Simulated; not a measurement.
Molecular dynamics of LiH2BrO

The input (input.yaml):

```yaml
accuracy: low
crystal:
  lattice:
    - [-8.128318, 0.0, 0.0]
    - [0.0, -8.201108, 0.0]
    - [0.0, 0.0, 8.046462]
  atoms:
    - { symbol: Li, position: [0.5, 0.5, 0.0] }
    - { symbol: Li, position: [0.5, 0.5, 0.5] }
    - { symbol: Li, position: [0.0, 0.68283, 0.25] }
    - { symbol: Li, position: [0.0, 0.31717, 0.75] }
    - { symbol: H, position: [0.09479, 0.695375, 0.941266] }
    - { symbol: H, position: [0.09479, 0.304625, 0.058734] }
    - { symbol: H, position: [0.09479, 0.304625, 0.441266] }
    - { symbol: H, position: [0.09479, 0.695375, 0.558734] }
    - { symbol: H, position: [0.90521, 0.695375, 0.558734] }
    - { symbol: H, position: [0.90521, 0.304625, 0.058734] }
    - { symbol: H, position: [0.90521, 0.695375, 0.941266] }
    - { symbol: H, position: [0.90521, 0.304625, 0.441266] }
    - { symbol: Br, position: [0.251528, 0.471221, 0.25] }
    - { symbol: Br, position: [0.251528, 0.528779, 0.75] }
    - { symbol: Br, position: [0.748472, 0.471221, 0.25] }
    - { symbol: Br, position: [0.748472, 0.528779, 0.75] }
    - { symbol: O, position: [0.0, 0.74465, 0.000339] }
    - { symbol: O, position: [0.0, 0.74465, 0.499661] }
    - { symbol: O, position: [0.0, 0.25535, 0.500339] }
    - { symbol: O, position: [0.0, 0.25535, 0.999661] }
    - { symbol: Li, position: [0.0, 0.0, 0.0] }
    - { symbol: Li, position: [0.0, 0.0, 0.5] }
    - { symbol: Li, position: [0.5, 0.18283, 0.25] }
    - { symbol: Li, position: [0.5, 0.81717, 0.75] }
    - { symbol: H, position: [0.59479, 0.195375, 0.941266] }
    - { symbol: H, position: [0.59479, 0.804625, 0.058734] }
    - { symbol: H, position: [0.59479, 0.804625, 0.441266] }
    - { symbol: H, position: [0.59479, 0.195375, 0.558734] }
    - { symbol: H, position: [0.40521, 0.195375, 0.558734] }
    - { symbol: H, position: [0.40521, 0.804625, 0.058734] }
    - { symbol: H, position: [0.40521, 0.195375, 0.941266] }
    - { symbol: H, position: [0.40521, 0.804625, 0.441266] }
    - { symbol: Br, position: [0.751528, 0.971221, 0.25] }
    - { symbol: Br, position: [0.751528, 0.028779, 0.75] }
    - { symbol: Br, position: [0.248472, 0.971221, 0.25] }
    - { symbol: Br, position: [0.248472, 0.028779, 0.75] }
    - { symbol: O, position: [0.5, 0.24465, 0.000339] }
    - { symbol: O, position: [0.5, 0.24465, 0.499661] }
    - { symbol: O, position: [0.5, 0.75535, 0.500339] }
    - { symbol: O, position: [0.5, 0.75535, 0.999661] }
basis:
  ecutwfc: 420.0
kpoints:
  mp_grid: { grid: [1, 1, 1] }
hamiltonian:
  xc: pbe
scf:
  occupations: { method: fermi_dirac, width: 0.05 }
  lower_state_search: "off"
md:
  timestep: 0.5
  n_steps: 400
  ensemble: nve
  temperature: 2400.0
  initial_velocities: maxwell_boltzmann
  seed: 587939
```

Launched with:

```bash
$ dft run input.yaml --threads 1 --pin off --max-ram 3072MiB --backend cpu --events-out ev --progress --plain --runs-dir out
```

It starts from an unrelaxed structure (largest force component 0.16 eV/Å).

Output, in part (step lines):

```
md step     0: t =     0.00 fs  T =  2400.0 K  F+E_penalty+E_count = -28725.37495505 eV  E_kin = 12.098736 eV  conserved = -28713.27621915 eV  (8 SCF iters)
md step     1: t =     0.50 fs  T =  2350.5 K  F+E_penalty+E_count = -28725.11655174 eV  E_kin = 11.849424 eV  conserved = -28713.26712746 eV  (8 SCF iters)
md step     2: t =     1.00 fs  T =  2226.1 K  F+E_penalty+E_count = -28724.47332874 eV  E_kin = 11.221856 eV  conserved = -28713.25147227 eV  (9 SCF iters)
md step     3: t =     1.50 fs  T =  2072.2 K  F+E_penalty+E_count = -28723.68059783 eV  E_kin = 10.446411 eV  conserved = -28713.23418694 eV  (8 SCF iters)
md step     4: t =     2.00 fs  T =  1938.9 K  F+E_penalty+E_count = -28722.99759861 eV  E_kin = 9.774142 eV  conserved = -28713.22345668 eV  (8 SCF iters)
md step     5: t =     2.50 fs  T =  1856.8 K  F+E_penalty+E_count = -28722.58496072 eV  E_kin = 9.360412 eV  conserved = -28713.22454840 eV  (6 SCF iters)
md step     6: t =     3.00 fs  T =  1824.9 K  F+E_penalty+E_count = -28722.43173978 eV  E_kin = 9.199514 eV  conserved = -28713.23222569 eV  (5 SCF iters)
md step     7: t =     3.50 fs  T =  1822.3 K  F+E_penalty+E_count = -28722.42476531 eV  E_kin = 9.186519 eV  conserved = -28713.23824662 eV  (5 SCF iters)
[... lines left out ...]
```

The steps, from the saved trajectory:

| time (fs) | T (K) | potential energy less start (eV) | conserved less start (meV/atom) |
| --- | --- | --- | --- |
| 0.0 | 2400 | 0.000 | 0.00 |
| 6.5 | 1861 | 2.744 | 0.65 |
| 13.0 | 1345 | 5.361 | 1.02 |
| 19.5 | 1379 | 5.174 | 0.63 |
| 26.0 | 1072 | 6.731 | 0.96 |
| 32.5 | 1102 | 6.568 | 0.62 |
| 39.0 | 1079 | 6.682 | 0.53 |
| 45.5 | 987 | 7.167 | 1.09 |
| 52.0 | 1069 | 6.729 | 0.51 |
| 58.5 | 1249 | 5.812 | 0.23 |
| 65.0 | 910 | 7.556 | 1.12 |
| 71.5 | 1211 | 6.034 | 1.08 |
| 78.0 | 1341 | 5.375 | 0.85 |
| 84.5 | 1295 | 5.598 | 0.65 |
| 91.0 | 1041 | 6.896 | 1.14 |
| 97.5 | 997 | 7.106 | 0.81 |
| 104.0 | 1105 | 6.546 | 0.49 |
| 110.5 | 1072 | 6.729 | 0.87 |
| 117.0 | 946 | 7.364 | 0.89 |
| 123.5 | 1042 | 6.871 | 0.68 |
| 130.0 | 1086 | 6.645 | 0.57 |
| 136.5 | 947 | 7.365 | 1.05 |
| 143.0 | 867 | 7.765 | 0.90 |
| 149.5 | 996 | 7.106 | 0.65 |
| 156.0 | 1012 | 7.029 | 0.79 |
| 162.5 | 1295 | 5.593 | 0.53 |
| 169.0 | 1177 | 6.204 | 0.96 |
| 175.5 | 1124 | 6.463 | 0.78 |
| 182.0 | 1261 | 5.766 | 0.60 |
| 188.5 | 1003 | 7.084 | 1.00 |
| 195.0 | 1248 | 5.857 | 1.28 |

All steps were run. The conserved energy stayed within 1.4 meV per atom of its start (net change 0.8 meV per atom), so there is no drift, though single steps change it by up to 32 meV in the whole system, a sign of fast motions only just resolved. The temperature averaged 0.44 of the 2400 K drawn at the start: a run that starts near a minimum puts about half its kinetic energy into the potential. A run of 0.2 ps of so small a system gives no equilibrium averages. Limits of this set-up: coarse k mesh, low accuracy level.

Mean squared displacements from the first frame to the last, about the centre of mass: Li 1.15 Å², H 0.97 Å², Br 0.34 Å², O 0.29 Å².

Last frame:

```xyz
40
Lattice="-8.1283 0.0000 0.0000 0.0000 -8.2011 0.0000 0.0000 0.0000 8.0465" Properties=species:S:1:pos:R:3
Li -4.142 -4.291 0.055
Li -2.785 -3.796 3.738
Li -0.144 -5.300 2.167
Li -0.445 -2.161 5.741
H -0.780 -5.559 7.483
H -0.885 -1.871 1.327
H 0.472 -1.331 3.310
H -0.416 -5.535 4.676
H -7.073 -5.848 3.924
H -7.442 -1.958 1.259
H -7.439 -5.462 7.678
H -8.992 -0.704 3.474
Br -2.023 -3.978 1.252
Br -1.657 -4.463 5.473
Br -5.838 -3.401 2.176
Br -6.109 -4.843 6.537
O -0.027 -6.107 -0.153
O 0.050 -6.088 3.889
O -0.321 -1.408 3.836
O -0.096 -1.595 8.785
Li 0.190 0.204 1.368
Li -0.207 0.934 5.728
Li -4.510 -1.541 1.445
Li -3.518 -6.345 6.179
H -5.207 -1.895 7.033
H -5.106 -6.262 -0.206
H -4.884 -5.948 3.700
H -4.727 -2.105 3.993
H -3.643 -1.135 4.143
H -3.779 -7.168 0.439
H -3.905 -1.445 7.210
H -2.969 -6.266 3.363
Br -5.828 -7.771 2.373
Br -6.464 -0.474 5.743
Br -2.316 -7.974 2.127
Br -2.288 -0.321 6.380
O -4.510 -2.251 -0.466
O -3.726 -2.148 3.954
O -3.650 -6.073 4.062
O -4.125 -6.363 8.018
```

Run time: 6.8 min on 1 thread of AMD EPYC 9R45 96-Core Processor (Zen 5), with other jobs on the host, peak memory 0.64 GiB.
